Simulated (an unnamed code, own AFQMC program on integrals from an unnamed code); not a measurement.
# VCO+ (singlet): quantum Monte Carlo beside coupled cluster at distance V1–C2 = 1.931 Å, def2-SVP

Aim: compute VCO+ (singlet) with auxiliary-field quantum Monte Carlo on the same integrals as coupled cluster, and set the energies side by side.

Computed with the unnamed code, Gaussian basis, and an in-house AFQMC program on its integrals; all values are calculated. Level: def2-SVP, frozen cores.

Plan: CCSD(T) on RHF; PBE (unrestricted); CCSDT(Q) on RHF; r2SCAN (unrestricted); PBE0 (unrestricted); B3LYP (unrestricted); wB97M-V (unrestricted); B2PLYP (unrestricted); Phaseless AFQMC, single-determinant trial on RHF; UHF; CCSD(T) on UHF; CCSDT(Q) on UHF; Phaseless AFQMC, CISD trial on UHF; Phaseless AFQMC, single-determinant trial on UHF.

11 further runs of the same task are left out: 2 for a known fault of the program, 9 that didn't finish. Runs told in other sessions of the task aren't counted.

## 1. The geometry

The geometry derives from a PBE0/def2-TZVP stationary point (not a proven minimum). One bond is set to the value named and the two fragments are kept rigid.

3 atoms, charge 1, spin multiplicity 1.

Atoms are counted from 1 here; the program's logs count them from 0.

Bond lengths: V1–C2 1.931 Å, C2–O3 1.132 Å. Angles: V1–C2–O3 180.0°.

## 2. CCSD(T) on RHF

The input, in.yaml:

```yaml
crystal:
  periodic: [false, false, false]
  atoms:
    - {symbol: V, position_ang: [0.000000, 0.000000, 1.664933]}
    - {symbol: C, position_ang: [0.000000, 0.000000, -0.266567]}
    - {symbol: O, position_ang: [0.000000, 0.000000, -1.398367]}
basis:
  gaussian: {orbitals: def2-SVP}
total_charge: 1
magnetization: {spin_polarized: false}
correlation: {method: ccsd_t, electrons: outside_noble_gas, hamiltonian_folder: ham}
```

Launch:

```sh
$ dft run in.yaml --threads 1 --pin off --events-out ev --progress --plain --max-ram 24576MiB --backend cuda --devices 0, --max-vram 18GiB
```

The program printed, cut to the lines that bear on the results:

```text
Functional definition: HF
  name "HF"
  cite "Fock, Z. Phys. 61, 126 (1930) doi:10.1007/BF01340294"
  parent pbe
[...]
624 factors; integrals over basis functions are off by at most 9.1e-4 eV
[...]
mean field -28709.72364201 eV, -1055.0628836942 hartree, gradient 1.5e-6 eV, S^2 0.000000; 15 other end points of the search recorded, 0 dependent functions left out; unrestricted orbitals would lower it
[...]
determinant -28709.72364201 eV, -1055.0628836942 hartree, with singles and doubles -28720.16962877 eV, -1055.4467666272 hartree
determinant -28709.35531629 eV, -1055.0493479737 hartree, with singles and doubles -28719.80573608 eV, -1055.4333938172 hartree
determinant -28709.22041648 eV, -1055.0443904970 hartree, with singles and doubles -28719.99936657 eV, -1055.4405096066 hartree
determinant -28708.59462864 eV, -1055.0213932182 hartree, with singles and doubles -28719.32285361 eV, -1055.4156482141 hartree
determinant -28708.25098215 eV, -1055.0087644425 hartree, with singles and doubles -28718.70849997 eV, -1055.3930711340 hartree
determinant -28709.72364201 eV, -1055.0628836942 hartree, with singles and doubles -28720.20907508 eV, -1055.4482162522 hartree
determinant -28709.35531629 eV, -1055.0493479737 hartree, with singles and doubles -28719.82191102 eV, -1055.4339882356 hartree
determinant -28709.22041648 eV, -1055.0443904970 hartree, with singles and doubles -28720.08584767 eV, -1055.4436877286 hartree
[...]
unrestricted determinant -28711.01224544 eV, -1055.1102389969 hartree, S^2 1.7933
11 core orbitals not correlated: weight in the atoms' cores, before any rotation towards them, 0.998 or more for the frozen orbitals, at most 0.001 for the correlated occupied ones
reference -28709.72364201 eV, -1055.0628836942 hartree; 7, 7 occupied and 41, 41 virtual orbitals, 624 factors
second order -9.98694303 eV of doubles, -0.00000000 eV of singles
cycle   1  -10.48543742 eV  change   -4.3e-6 eV  update   7.4e-6
[...]
cycle   4  -10.48543690 eV  change    5.4e-6 eV  update   2.7e-6
perturbative correction -0.55879912 eV, -0.0205354889 hartree
Total energy: -28720.76787803 eV, -1055.4687518820 hartree
```

It took 13 s on 1 × NVIDIA H100 80GB HBM3 with 1 thread of AMD EPYC 7R13 (Zen 3), shared host; peak host memory 1.6 GiB.

From the report: correlation -11.0442 eV; T1 0.057; largest double amplitude 0.06.

This run also writes the integrals to the folder ham.

## 3. PBE (unrestricted)

in.yaml: that of step 2 with these lines changed.

```diff
@@ -9,3 +9,4 @@
 total_charge: 1
-magnetization: {spin_polarized: false}
-correlation: {method: ccsd_t, electrons: outside_noble_gas, hamiltonian_folder: ham}
+magnetization: {spin_polarized: true, initial_magnetization: 0}
+hamiltonian: {xc: {name: PBE}}
+output: {orbitals: {seedname: orbitals}}
```

Launch:

```sh
$ dft run in.yaml --threads 1 --pin off --events-out ev --progress --plain --max-ram 8192MiB --backend cpu
```

The program printed, cut to the lines that bear on the results:

```text
Functional definition: PBE
  name "PBE"
  cite "Perdew, Burke & Ernzerhof, Phys. Rev. Lett. 77, 3865 (1996) doi:10.1103/PhysRevLett.77.3865"
  parent pbe
[...]
683 factors; their error is unknown
[...]
mean field -28746.59238150 eV, -1056.4177848799 hartree, gradient 1.4e-5 eV, S^2 1.683983; 3 other end points of the search recorded, 0 dependent functions left out
reference -28746.59240566 eV, -1056.4177857680 hartree; 18, 18 occupied and 41, 41 virtual orbitals, 683 factors
Total energy: -28746.59240566 eV, -1056.4177857680 hartree
```

Wall time 20 s (1 thread of AMD EPYC 7R13 (Zen 3), shared host); peak memory 1.6 GiB.

From the report: ⟨S²⟩ of the determinant 1.684 (pure singlet: 0.00). The determinant of PBE (⟨S²⟩ 1.68) is far from a pure spin state, so its energy mixes those of several spin states; that is harmless only where they are near-degenerate.

## 4. CCSDT(Q) on RHF

in.yaml: that of step 3 with these lines changed.

```diff
@@ -9,4 +9,3 @@
 total_charge: 1
-magnetization: {spin_polarized: true, initial_magnetization: 0}
-hamiltonian: {xc: {name: PBE}}
-output: {orbitals: {seedname: orbitals}}
+magnetization: {spin_polarized: false}
+correlation: {method: ccsdt_q, electrons: outside_noble_gas}
```

Launch:

```sh
$ dft run in.yaml --threads 1 --pin off --events-out ev --progress --plain --max-ram 24576MiB --backend cuda --devices 0, --max-vram 18GiB
```

The program printed, cut to the lines that bear on the results:

```text
Functional definition: HF
  name "HF"
  cite "Fock, Z. Phys. 61, 126 (1930) doi:10.1007/BF01340294"
  parent pbe
[...]
1099 factors; integrals over basis functions are off by at most 2.2e-7 eV
[...]
mean field -28709.72368064 eV, -1055.0628851139 hartree, gradient 2.0e-6 eV, S^2 0.000000; 15 other end points of the search recorded, 0 dependent functions left out; unrestricted orbitals would lower it
[...]
determinant -28709.72368064 eV, -1055.0628851139 hartree, with singles and doubles -28720.16968076 eV, -1055.4467685379 hartree
determinant -28709.35535716 eV, -1055.0493494755 hartree, with singles and doubles -28719.80579240 eV, -1055.4333958871 hartree
determinant -28709.22045537 eV, -1055.0443919264 hartree, with singles and doubles -28719.99941708 eV, -1055.4405114627 hartree
[...]
determinant -28709.72368064 eV, -1055.0628851139 hartree, with singles and doubles -28720.20912730 eV, -1055.4482181714 hartree
determinant -28709.35535716 eV, -1055.0493494755 hartree, with singles and doubles -28719.82196728 eV, -1055.4339903029 hartree
determinant -28709.22045537 eV, -1055.0443919264 hartree, with singles and doubles -28720.08589762 eV, -1055.4436895642 hartree
[...]
unrestricted determinant -28711.01228809 eV, -1055.1102405643 hartree, S^2 1.7933
11 core orbitals not correlated: weight in the atoms' cores, before any rotation towards them, 0.998 or more for the frozen orbitals, at most 0.001 for the correlated occupied ones
reference -28709.72368064 eV, -1055.0628851139 hartree; 7, 7 occupied and 41, 41 virtual orbitals, 1099 factors
second order -9.98697772 eV of doubles, -0.00000000 eV of singles
cycle   1  -9.71968245 eV  change    2.7e-1 eV  update   1.6e-1
[...]
cycle  72  -11.12668229 eV  change   -8.5e-8 eV  update   2.4e-7
perturbative correction -0.11383627 eV, -0.0041834058 hartree
Total energy: -28720.96419920 eV, -1055.4759665518 hartree
```

It took 14 s on 1 × NVIDIA H100 80GB HBM3 with 1 thread of AMD EPYC 7R13 (Zen 3), shared host; peak host memory 1.6 GiB.

From the report: correlation -11.2405 eV; T1 0.072; largest double amplitude 0.09.

## 5. r2SCAN (unrestricted)

in.yaml: that of step 4 with these lines changed.

```diff
@@ -9,3 +9,3 @@
 total_charge: 1
-magnetization: {spin_polarized: false}
-correlation: {method: ccsdt_q, electrons: outside_noble_gas}
+magnetization: {spin_polarized: true, initial_magnetization: 0}
+hamiltonian: {xc: {name: r2SCAN}}
```

Launch:

```sh
$ dft run in.yaml --threads 1 --pin off --events-out ev --progress --plain --max-ram 8192MiB --backend cpu
```

The program printed, cut to the lines that bear on the results:

```text
Functional definition: r2SCAN
  name "r2SCAN"
  cite "Furness, Kaplan, Ning, Perdew & Sun, J. Phys. Chem. Lett. 11, 8208 (2020) doi:10.1021/acs.jpclett.0c02405"
  cite "Furness, Kaplan, Ning, Perdew & Sun, J. Phys. Chem. Lett. 11, 9248 (2020) doi:10.1021/acs.jpclett.0c03077"
  parent r2scan
[...]
683 factors; their error is unknown
[...]
mean field -28753.84215148 eV, -1056.6842090126 hartree, gradient 6.2e-6 eV, S^2 1.727991; 9 other end points of the search recorded, 0 dependent functions left out
reference -28753.84215860 eV, -1056.6842092743 hartree; 18, 18 occupied and 41, 41 virtual orbitals, 683 factors
Total energy: -28753.84215860 eV, -1056.6842092743 hartree
```

Run time: 44 s. Hardware: 1 thread of AMD EPYC 7R13 (Zen 3), shared host; peak memory 1.6 GiB.

From the report: ⟨S²⟩ of the determinant 1.728 (pure singlet: 0.00). The determinant of r2SCAN (⟨S²⟩ 1.73) is far from a pure spin state, so its energy mixes those of several spin states; that is harmless only where they are near-degenerate.

## 6. PBE0 (unrestricted)

in.yaml: that of step 5 with these lines changed.

```diff
@@ -10,2 +10,3 @@
 magnetization: {spin_polarized: true, initial_magnetization: 0}
-hamiltonian: {xc: {name: r2SCAN}}
+hamiltonian: {xc: {name: PBE0}}
+output: {orbitals: {seedname: orbitals}}
```

Same command.

The program printed, cut to the lines that bear on the results:

```text
Functional definition: PBE0
  name "PBE0"
  cite "Adamo & Barone, J. Chem. Phys. 110, 6158 (1999) doi:10.1063/1.478522"
  cite "Perdew, Burke & Ernzerhof, Phys. Rev. Lett. 77, 3865 (1996) doi:10.1103/PhysRevLett.77.3865"
  parent pbe
[...]
624 factors; integrals over basis functions are off by at most 9.1e-4 eV
[...]
mean field -28746.98042109 eV, -1056.4320450718 hartree, gradient 5.6e-6 eV, S^2 1.708097; 11 other end points of the search recorded, 0 dependent functions left out
reference -28746.98043845 eV, -1056.4320457097 hartree; 18, 18 occupied and 41, 41 virtual orbitals, 624 factors
Total energy: -28746.98043845 eV, -1056.4320457097 hartree
```

Run time: 29 s. Hardware: 1 thread of AMD EPYC 7R13 (Zen 3), shared host; peak memory 1.6 GiB.

From the report: ⟨S²⟩ of the determinant 1.708 (pure singlet: 0.00). The determinant of PBE0 (⟨S²⟩ 1.71) is far from a pure spin state, so its energy mixes those of several spin states; that is harmless only where they are near-degenerate.

## 7. B3LYP (unrestricted)

in.yaml: that of step 6 with these lines changed.

```diff
@@ -10,3 +10,2 @@
 magnetization: {spin_polarized: true, initial_magnetization: 0}
-hamiltonian: {xc: {name: PBE0}}
-output: {orbitals: {seedname: orbitals}}
+hamiltonian: {xc: {name: B3LYP}}
```

The command is unchanged.

The program printed, cut to the lines that bear on the results:

```text
Functional definition: B3LYP
  name "B3LYP"
  cite "Stephens, Devlin, Chabalowski & Frisch, J. Phys. Chem. 98, 11623 (1994) doi:10.1021/j100096a001"
  cite "Becke, Phys. Rev. A 38, 3098 (1988) doi:10.1103/PhysRevA.38.3098"
  cite "Lee, Yang & Parr, Phys. Rev. B 37, 785 (1988) doi:10.1103/PhysRevB.37.785"
  cite "Vosko, Wilk & Nusair, Can. J. Phys. 58, 1200 (1980) doi:10.1139/p80-159"
[...]
624 factors; integrals over basis functions are off by at most 9.1e-4 eV
[...]
mean field -28756.53142611 eV, -1056.7830380326 hartree, gradient 1.4e-5 eV, S^2 1.695169; 12 other end points of the search recorded, 0 dependent functions left out
reference -28756.53158383 eV, -1056.7830438286 hartree; 18, 18 occupied and 41, 41 virtual orbitals, 624 factors
Total energy: -28756.53158383 eV, -1056.7830438286 hartree
```

It took 31 s on 1 thread of AMD EPYC 7R13 (Zen 3), shared host; peak memory 1.6 GiB.

From the report: ⟨S²⟩ of the determinant 1.695 (pure singlet: 0.00). The determinant of B3LYP (⟨S²⟩ 1.70) is far from a pure spin state, so its energy mixes those of several spin states; that is harmless only where they are near-degenerate.

## 8. wB97M-V (unrestricted)

in.yaml: that of step 7 with these lines changed.

```diff
@@ -10,2 +10,3 @@
 magnetization: {spin_polarized: true, initial_magnetization: 0}
-hamiltonian: {xc: {name: B3LYP}}
+hamiltonian: {xc: {name: wB97M-V}}
+output: {orbitals: {seedname: orbitals}}
```

Launched as before.

The program printed, cut to the lines that bear on the results:

```text
Functional definition: wB97M-V
  name "wB97M-V"
  cite "Mardirossian & Head-Gordon, J. Chem. Phys. 144, 214110 (2016) doi:10.1063/1.4952647"
  cite "Becke, J. Chem. Phys. 107, 8554 (1997) doi:10.1063/1.475007"
  cite "Vydrov & Van Voorhis, J. Chem. Phys. 133, 244103 (2010) doi:10.1063/1.3521275"
  # Of w^i u^j: cxij and so on, Table III.
[...]
  gx(w, u) = 1 - cx + cx01*u + cx10*w
  gss(w, u) = css00 + css04*u^4 + css10*w + css20*w^2 + css43*w^4*u^3
  gos(w, u) = cos00 + cos10*w + (cos20 + cos21*u)*w^2 + (cos60 + cos61*u)*w^6
[...]
      + integral(e_c_pw_mod_opposite_spin*gos(b97_w_opposite, b97_u_opposite)) + vv10(b, c)
624 factors; integrals over basis functions are off by at most 9.1e-4 eV
111 factors; integrals over basis functions are off by at most 1.9e-4 eV
[...]
mean field -28753.47155206 eV, -1056.6705897350 hartree, gradient 4.7e-6 eV, S^2 1.601260; 13 other end points of the search recorded, 0 dependent functions left out
reference -28753.47158156 eV, -1056.6705908192 hartree; 18, 18 occupied and 41, 41 virtual orbitals, 624 factors
Total energy: -28753.47158156 eV, -1056.6705908192 hartree
```

Wall time 77 s (1 thread of AMD EPYC 7R13 (Zen 3), shared host); peak memory 1.6 GiB.

From the report: ⟨S²⟩ of the determinant 1.601 (pure singlet: 0.00). The determinant of wB97M-V (⟨S²⟩ 1.60) is far from a pure spin state, so its energy mixes those of several spin states; that is harmless only where they are near-degenerate.

## 9. B2PLYP (unrestricted)

in.yaml: that of step 8 with these lines changed.

```diff
@@ -10,3 +10,3 @@
 magnetization: {spin_polarized: true, initial_magnetization: 0}
-hamiltonian: {xc: {name: wB97M-V}}
-output: {orbitals: {seedname: orbitals}}
+hamiltonian: {xc: {name: B2PLYP}}
+correlation: {electrons: outside_noble_gas}
```

Launched as before.

The program printed, cut to the lines that bear on the results:

```text
Functional definition: B2PLYP
  name "B2PLYP"
  cite "Grimme, J. Chem. Phys. 124, 034108 (2006) doi:10.1063/1.2148954"
  cite "Becke, Phys. Rev. A 38, 3098 (1988) doi:10.1103/PhysRevA.38.3098"
  cite "Lee, Yang & Parr, Phys. Rev. B 37, 785 (1988) doi:10.1103/PhysRevB.37.785"
[...]
624 factors; integrals over basis functions are off by at most 9.1e-4 eV
[...]
mean field -28742.64889960 eV, -1056.2728645933 hartree, gradient 3.0e-6 eV, S^2 1.740862; 14 other end points of the search recorded, 0 dependent functions left out
11 core orbitals not correlated: weight in the atoms' cores, before any rotation towards them, 0.999 or more for the frozen orbitals, at most 0.001 for the correlated occupied ones
reference -28742.64899620 eV, -1056.2728681431 hartree; 7, 7 occupied and 41, 41 virtual orbitals, 624 factors
second order -12.68797848 eV of doubles, -0.00000000 eV of singles
Total energy: -28746.07475039 eV, -1056.3987622875 hartree
```

Wall time 23 s (1 thread of AMD EPYC 7R13 (Zen 3), shared host); peak memory 1.6 GiB.

From the report: ⟨S²⟩ of the determinant 1.741 (pure singlet: 0.00). The determinant of B2PLYP (⟨S²⟩ 1.74) is far from a pure spin state, so its energy mixes those of several spin states; that is harmless only where they are near-degenerate.

## 10. Phaseless AFQMC, single-determinant trial on RHF

It reads the integrals that the CCSD(T) run on this determinant wrote.

Launch:

```sh
$ afqmc ham --method phaseless --trial hf --walkers 4000 --populations 20 --least-time 40 --time-step 0.005 --steps-per-block 20 --equilibration-blocks 160 --max-blocks 4000 --target-error 0.0011 --factor-cut 1e-05 --seed 9997 --taylor-order 6
```

The program printed:

```text
orbitals 48  electrons 7 7  factors 407 of 624
reference energy -1055.06288369 Eh
CCSD correlation -0.38533256 Eh in 32 cycles, weight of the determinant in the CISD state 0.7697
energy of the start -1055.062884 Eh
 block  time / (1/Eh)  mean weight  energy / Eh
     1     0.100  1.0019  -1055.171367
     2     0.200  1.0027  -1055.242836
     3     0.300  1.0029  -1055.291376
     4     0.400  1.0025  -1055.325805
     5     0.500  1.0022  -1055.350395
     6     0.600  1.0019  -1055.372116
     7     0.700  1.0011  -1055.386322
     8     0.800  1.0007  -1055.400746
     9     0.900  1.0009  -1055.411912
    10     1.000  1.0010  -1055.419892
    14     1.400  1.0000  -1055.431082
    27     2.700  1.0006  -1055.448398
    40     4.000  0.9999  -1055.458523
    53     5.300  0.9996  -1055.463770
    66     6.600  1.0000  -1055.463786
    79     7.900  1.0003  -1055.466921
    92     9.200  1.0001  -1055.460404
   105    10.500  0.9997  -1055.480447
   118    11.800  0.9995  -1055.476761
   131    13.100  0.9998  -1055.483056
   144    14.400  1.0004  -1055.501228
   157    15.700  0.9993  -1055.475231
   170    17.000  1.0004  -1055.471393
   183    18.300  1.0004  -1055.478677
   196    19.600  1.0002  -1055.480466
   209    20.900  1.0002  -1055.483138
   222    22.200  0.9998  -1055.479415
   235    23.500  0.9998  -1055.472124
   248    24.800  1.0008  -1055.480620
   261    26.100  1.0000  -1055.495753
   274    27.400  1.0001  -1055.483974
   287    28.700  1.0002  -1055.475819
   300    30.000  0.9999  -1055.483975
   313    31.300  0.9993  -1055.486197
   326    32.600  1.0005  -1055.482911
   339    33.900  1.0000  -1055.475403
   352    35.200  1.0004  -1055.481692
   365    36.500  0.9997  -1055.478246
   378    37.800  0.9999  -1055.484528
   391    39.100  1.0001  -1055.482725
   404    40.400  0.9999  -1055.474355
   417    41.700  1.0001  -1055.477655
   430    43.000  0.9994  -1055.476932
   443    44.300  1.0002  -1055.480281
   456    45.600  0.9997  -1055.476824
   469    46.900  0.9996  -1055.472777
   482    48.200  1.0001  -1055.472284
   495    49.500  0.9999  -1055.472976
   508    50.800  0.9992  -1055.485325
error from the spread of 20 populations
energy -1055.480372 +/- 0.001096 Eh
```

Hardware: 1 × NVIDIA H100 80GB HBM3 with 2 threads of AMD EPYC 7R13 (Zen 3), shared host.

Energy -28721.0841 ± 0.0298 eV. Caveats: constraint bias not in the error.

## 11. UHF

in.yaml: that of step 9 with these lines changed.

```diff
@@ -10,3 +10,3 @@
 magnetization: {spin_polarized: true, initial_magnetization: 0}
-hamiltonian: {xc: {name: B2PLYP}}
-correlation: {electrons: outside_noble_gas}
+hamiltonian: {xc: hf}
+output: {orbitals: {seedname: orbitals}}
```

Launch:

```sh
$ dft run in.yaml --threads 1 --pin off --events-out ev --progress --plain --max-ram 24576MiB --backend cuda --devices 0, --max-vram 18GiB
```

The program printed, cut to the lines that bear on the results:

```text
Functional definition: HF
  name "HF"
  cite "Fock, Z. Phys. 61, 126 (1930) doi:10.1007/BF01340294"
  parent pbe
[...]
624 factors; integrals over basis functions are off by at most 9.1e-4 eV
[...]
mean field -28711.01224544 eV, -1055.1102389969 hartree, gradient 1.0e-5 eV, S^2 1.793325; 15 other end points of the search recorded, 0 dependent functions left out
reference -28711.01224544 eV, -1055.1102389969 hartree; 18, 18 occupied and 41, 41 virtual orbitals, 624 factors
Total energy: -28711.01224544 eV, -1055.1102389969 hartree
```

Wall time 9 s (1 × NVIDIA H100 80GB HBM3 with 1 thread of AMD EPYC 7R13 (Zen 3), shared host); peak host memory 1.6 GiB.

From the report: ⟨S²⟩ of the determinant 1.793 (pure singlet: 0.00). The determinant of HF (⟨S²⟩ 1.79) is far from a pure spin state, so its energy mixes those of several spin states; that is harmless only where they are near-degenerate.

(Continued in part 2 of 2.)
